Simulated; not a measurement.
# ZrP3Os: what a guessed cell relaxes into, part 2 of 2

Aim: relax a trial structure of ZrP3Os and see where it ends.

DFT PBE, scalar-relativistic, plane waves, PAW. Earlier steps stand in the parts before.

## (4) Spin check on a coarse mesh

The input, input.yaml:

```yaml
crystal:
  lattice:
    - [4.5940052872, 0.0, 0.0]
    - [0.0, 4.5940052872, 0.0]
    - [0.0, 0.0, 4.5940052872]
  atoms:
    - { symbol: Zr, position: [0.0, 0.0, 0.0], spin: 1.0 }
    - { symbol: P, position: [0.0, 0.5, 0.5] }
    - { symbol: P, position: [0.5, 0.5, 0.0] }
    - { symbol: P, position: [0.5, 0.0, 0.5] }
    - { symbol: Os, position: [0.5, 0.5, 0.5], spin: 1.0 }
basis:
  ecutwfc: 420
kpoints:
  mp_grid: { grid: [4, 4, 4] }
hamiltonian:
  xc: pbe
scf:
  occupations: { method: gaussian, width: 0.1 }
  lower_state_search: "off"
output:
  forces: true
  stress: true
  eigenvalues: true
  populations: true
magnetization:
  spin_polarized: true
```

Launch:

```bash
> dft run input.yaml --threads 1 --pin off --max-ram 2560MiB --backend cpu --events-out ev --progress --plain --runs-dir out
```

Output (excerpt; [...] marks lines left out):

```text
[...]
SCF converged after 20 iterations
Magnetization: 0.0000 μB (21.5000 up, 21.5000 down)
Absolute magnetization: 0.0000 μB (∫|ρ↑−ρ↓|, with the PAW one-centre terms)
Spin contamination: 0.0000 ħ² per cell (⟨S²⟩ above its minimum at these occupations)
Per-site moments (μB) at R_I (Å): [(1.3148751887736876e-5, 1.3399865701967137), (4.495863087105875e-8, 0.9475135904850001), (4.495863074637679e-8, 0.9475135904850001), (4.495863085803594e-8, 0.9475135904850001), (6.800136923700581e-6, 0.9475135904850001)]
Free energy (F): -17832.723956 eV
[...]
E sigma→0 (E₀):  -17832.708305 eV
Entropy (-TS):   -0.031302 eV (-6.260 meV/atom)
Fermi energy:    11.637474 eV
[...]
--- Forces (eV/Å), atoms counted from 1 ---
  atom   1  Zr    -0.00000000     0.00000000    -0.00000000
  atom   2  P      0.00000000    -0.00000000     0.00000000
  atom   3  P      0.00000000    -0.00000000     0.00000000
  atom   4  P     -0.00000000     0.00000000     0.00000000
  atom   5  Os     0.00000000     0.00000000     0.00000000
[...]
--- Stress (GPa, compression-positive) ---
        0.140611       0.000000       0.000000
        0.000000       0.140611       0.000000
        0.000000       0.000000       0.140611
  P = ⅓ Tr σ = 0.1406 GPa (1.406 kbar)
--- Band table (eV; the first three rows and the last of 20) ---
[...]
--- Löwdin populations: 5 sites ---
  site symbol       q [e]    m [muB]
     0     Zr     11.3041     0.0000
     1      P      5.2224    -0.0000
     2      P      5.2224    -0.0000
     3      P      5.2224    -0.0000
     4     Os     15.6900     0.0000
  spilling = 0.007879 (of n_electrons = 43.000000)
```

It took 7.9 s on 1 thread of Intel Xeon Platinum 8259CL at 2.50GHz (Skylake/Cascade Lake), shared host; peak memory 0.44 GiB.

By site:

```
atom  Löwdin electrons
 Zr1             11.30
  P2              5.22
  P3              5.22
  P4              5.22
 Os5             15.69
```

The Löwdin counts miss 0.34 of the 43 electrons, which the atomic orbitals do not span, so they are no charges.

The same cell is solved with trial moments on Os and Zr. The largest site moment that stays is 0.00 μB and the cell's total 0.00 μB. The workflow keeps spin only above 0.25 μB on a site, so the next run goes without spin.

## (5) Final relaxation

The end of the coarse run is made exact in the group found at a tolerance of 0.06 Å and reduced to its primitive cell.

The input, input.yaml:

```yaml
crystal:
  lattice:
    - [4.5940052872, 0.0, 0.0]
    - [0.0, 4.5940052872, 0.0]
    - [0.0, 0.0, 4.5940052872]
  atoms:
    - { symbol: Zr, position: [0.0, 0.0, 0.0] }
    - { symbol: P, position: [0.0, 0.5, 0.5] }
    - { symbol: P, position: [0.5, 0.5, 0.0] }
    - { symbol: P, position: [0.5, 0.0, 0.5] }
    - { symbol: Os, position: [0.5, 0.5, 0.5] }
basis:
  ecutwfc: 420
kpoints:
  mp_grid: { grid: [8, 8, 8] }
hamiltonian:
  xc: pbe
scf:
  occupations: { method: gaussian, width: 0.1 }
output:
  forces: true
  stress: true
  eigenvalues: true
  write_density: true
  write_potential: true
  elf: true
  volumetric_format: npy
relax:
  adjacent_minimum: "off"
  f_tol: 0.01
  max_steps: 80
  cell: { stress_tol: 0.05 }
```

Launch:

```bash
> dft run input.yaml --threads 1 --pin off --max-ram 2560MiB --backend cpu --events-out ev --progress --plain --runs-dir out
```

Output (excerpt; [...] marks lines left out):

```text
Warning: RAYON_NUM_THREADS=1 ignored (pool sized by the plan → 1); use --threads N
[...]
[... 5 set-up lines as earlier in the session ...]
[...]
Crystal: 5 atoms, lattice volume = 96.956 Å³
Basis set: ecut = 420 eV, 1863 PW (Γ), exchange–correlation on 64×64×64 points (8 copies of the dense FFT grid, shifted against one another)
Bands: 27, of which v1, the nominal top of the filled ones, is band 22 counted from 1 (21 counted from 0)
[... 1 set-up line as earlier in the session ...]
Space group: Pm-3m (ITA 221), of the structure as read, at distance tolerance 4.6e-5 Å
k-points: 35 of 512
[...]
--- Stress (GPa, compression-positive) ---
       -0.024068       0.000000      -0.000000
       -0.000000      -0.024068       0.000000
       -0.000000       0.000000      -0.024068
  P = ⅓ Tr σ = -0.0241 GPa (-0.241 kbar)
--- Band table (eV; the first three rows and the last of 35) ---
[... band rows left out ...]
[...]
--- Relaxed structure (2 steps of the walk, 2 accepted, 1 SCFs on fresh bases) ---
  F+E_penalty+E_count = -17832.83938291 eV   max|allowed force component| = 6.258e-29 eV/Å   (the final SCF, on the basis selected at the relaxed cell)
  cell:  # Å, volume = 97.0748 Å³
    - [4.595881995980887, -3.209883240645393e-35, -1.6049416203226965e-35]
    - [-3.209883240645393e-35, 4.595881995980887, 0.0]
    - [0.0, 0.0, 4.595881995980887]
  atoms:
    - { symbol: Zr, position: [-1.746778159784065e-37, -2.1834726997300809e-38, 1.473844072317805e-37] }
    - { symbol: P, position: [4.366945399460244e-38, 0.5, 0.5] }
    - { symbol: P, position: [0.5, 0.5, 1.0917363498650778e-38] }
    - { symbol: P, position: [0.5, 1.9105386122638443e-38, 0.5] }
    - { symbol: Os, position: [0.5, 0.5, 0.5] }
```

It took 22 s on 1 thread of Intel Xeon Platinum 8259CL at 2.50GHz (Skylake/Cascade Lake), shared host; peak memory 0.48 GiB.

Relaxation path:

```csv
step,E - E(step 1) (eV/cell),largest force component (eV/Å),pressure (GPa),volume (Å³)
1,0.0000,0.0000,0.13,96.96
2,0.0000,0.0000,-0.02,97.07
3,0.0000,0.0000,-0.02,97.07
```

Step 1 is the start. Step 3 repeats the geometry before it on a plane-wave basis chosen anew for that cell, so its energy need not be comparable with the rows above.

|  | before | after | change |
| --- | --- | --- | --- |
| a (Å) | 4.594 | 4.596 | 0.0 % |
| b (Å) | 4.594 | 4.596 | 0.0 % |
| c (Å) | 4.594 | 4.596 | 0.0 % |
| volume (Å³/atom) | 19.39 | 19.41 | +0.1 % |
| shortest distance (Å) | 2.297 | 2.298 | 0.0 % |
| space group (0.01 Å) | Pm-3m | Pm-3m | same |

The run keeps the 48 symmetry operations of the start, so it could not have lowered the symmetry.

Density in a lattice plane of the grid's cell (edges 4.60 and 4.60 Å, at 0.500 of the third edge), which holds P and Os.

Values in e/Å³, 12 rows by 12 columns:
```
0.07 0.07 0.11 0.24 0.55 0.64 0.47 0.64 0.55 0.24 0.11 0.07
0.11 0.11 0.12 0.19 0.41 0.70 0.83 0.70 0.41 0.19 0.12 0.11
0.28 0.24 0.19 0.21 0.35 0.59 0.73 0.59 0.35 0.21 0.19 0.24
0.59 0.55 0.41 0.35 0.61 1.53 2.21 1.53 0.61 0.35 0.41 0.55
0.37 0.64 0.70 0.59 1.53 5.06 6.75 5.06 1.53 0.59 0.70 0.64
0.06 0.47 0.83 0.73 2.21 6.75 7.94 6.75 2.21 0.73 0.83 0.47
0.37 0.64 0.70 0.59 1.53 5.06 6.75 5.06 1.53 0.59 0.70 0.64
0.59 0.55 0.41 0.35 0.61 1.53 2.21 1.53 0.61 0.35 0.41 0.55
0.28 0.24 0.19 0.21 0.35 0.59 0.73 0.59 0.35 0.21 0.19 0.24
0.11 0.11 0.12 0.19 0.41 0.70 0.83 0.70 0.41 0.19 0.12 0.11
0.07 0.07 0.11 0.24 0.55 0.64 0.47 0.64 0.55 0.24 0.11 0.07
0.06 0.07 0.11 0.28 0.59 0.37 0.06 0.37 0.59 0.28 0.11 0.07
```
Columns run along the first of these edges and rows up along the second, over one cell in 12 and 12 even steps from the bottom left corner. Atoms in the plane (fractional): P at (0.00, 0.50), P at (0.50, 0.00), Os at (0.50, 0.50).

ELF in the same plane.

Ten even steps from '0' (0.00) to '9' (0.81):
```
111235799730003799753211
221224689975457998642212
332223478999999987432223
554322356788988765322345
887543334455555443334578
999865333333333333356899
999986433456665433468999
347997534688888643579974
004898535787678753589840
002898535775457753589820
004898535787678753589840
347997534688888643579974
999986433456665433468999
999865333333333333356899
887543334455555443334578
554322356788988765322345
332223478999999987432223
221224689975457998642212
111235799730003799753211
212246899610001699864221
```
Columns run along the first of these edges and rows up along the second, over one cell in 24 and 20 even steps from the bottom left corner. Atoms in the plane (fractional): P at (0.00, 0.50), P at (0.50, 0.00), Os at (0.50, 0.50).

Both are smooth fields of the valence electrons: close to the nuclei they are not physical.

Outside the cores ELF peaks at 0.82 in the shell around P, 0.8 Å from P.

## (6) Results

This closing draws on all 2 parts. Changes of volume or cell count from the first structure of part 1.

| quantity | value |
| --- | --- |
| symmetry at the end (tolerance 0.05 Å) | space group Pm-3m (No. 221) |
| conventional cell | a = 4.596 Å, b = 4.596 Å, c = 4.596 Å, α = 90.00°, β = 90.00°, γ = 90.00° |
| volume | 19.41 Å³/atom |
| energy over the elements, black P | +0.52 eV/atom |
| gap on the mesh | none (metal) |

**Reading.** The space group Pm-3m (No. 221) is kept, and the volume per atom grows by 17.9 % from the first guess. The formation energy is positive, so the separate elements lie lower. No finished test with a distortion of lower symmetry is shown, so the end may be a saddle point. Spin-orbit coupling is left out for Os. Other magnetic orders were not searched.
